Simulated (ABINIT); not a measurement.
TePb2S, 4 atoms in the cell. The structure is trigonal, space group R-3m (No. 166). Conventional cell: a = 4.444 Å, b = 4.444 Å, c = 21.780 Å, α = 90.00°, β = 90.00°, γ = 120.00°. Pb (site symmetry 3m) is surrounded by 3 S at 3.04 Å and 3 Te at 3.25 Å. Te (site symmetry -3m) is surrounded by 6 Pb at 3.25 Å. Around S (site symmetry -3m) lie 6 Pb at 3.04 Å. The cell comes from a database or a generator and needn't be the stable form of this composition.

```yaml
Program: ABINIT 10.8.3 (patched build)
Task: relaxation of cell and atoms
Functional: LDA
Potentials_or_basis: JTH PAW LDA v2.0
Cutoff: 599 eV
k_mesh: 5 × 5 × 5
Occupations: fermi-dirac, width 0.05 eV
Spin: no spin polarisation
Cell_freedom_optcell: 2
Cutoff_smearing_ecutsm_Ha: 0.5
Optimiser_ionmov: 22
Force_stop_Ha/bohr: 5e-05
Fine-grid_cutoff: 1197.3 eV
```

Potentials or basis: JTH PAW LDA v2.0.

Command:

```console
$ abinit run.abi > log 2>&1
```

Hardware: 1 thread of Arm Neoverse V1, on a shared host.

Q: How long does it take, and how much memory?

A: It took 49 min on 1 thread of Arm Neoverse V1 (shared host), peak memory 0.43 GiB. Counts: scf iterations 155, mpi ranks 1, k points 19, bands 24, plane waves 5236, ion steps 12.
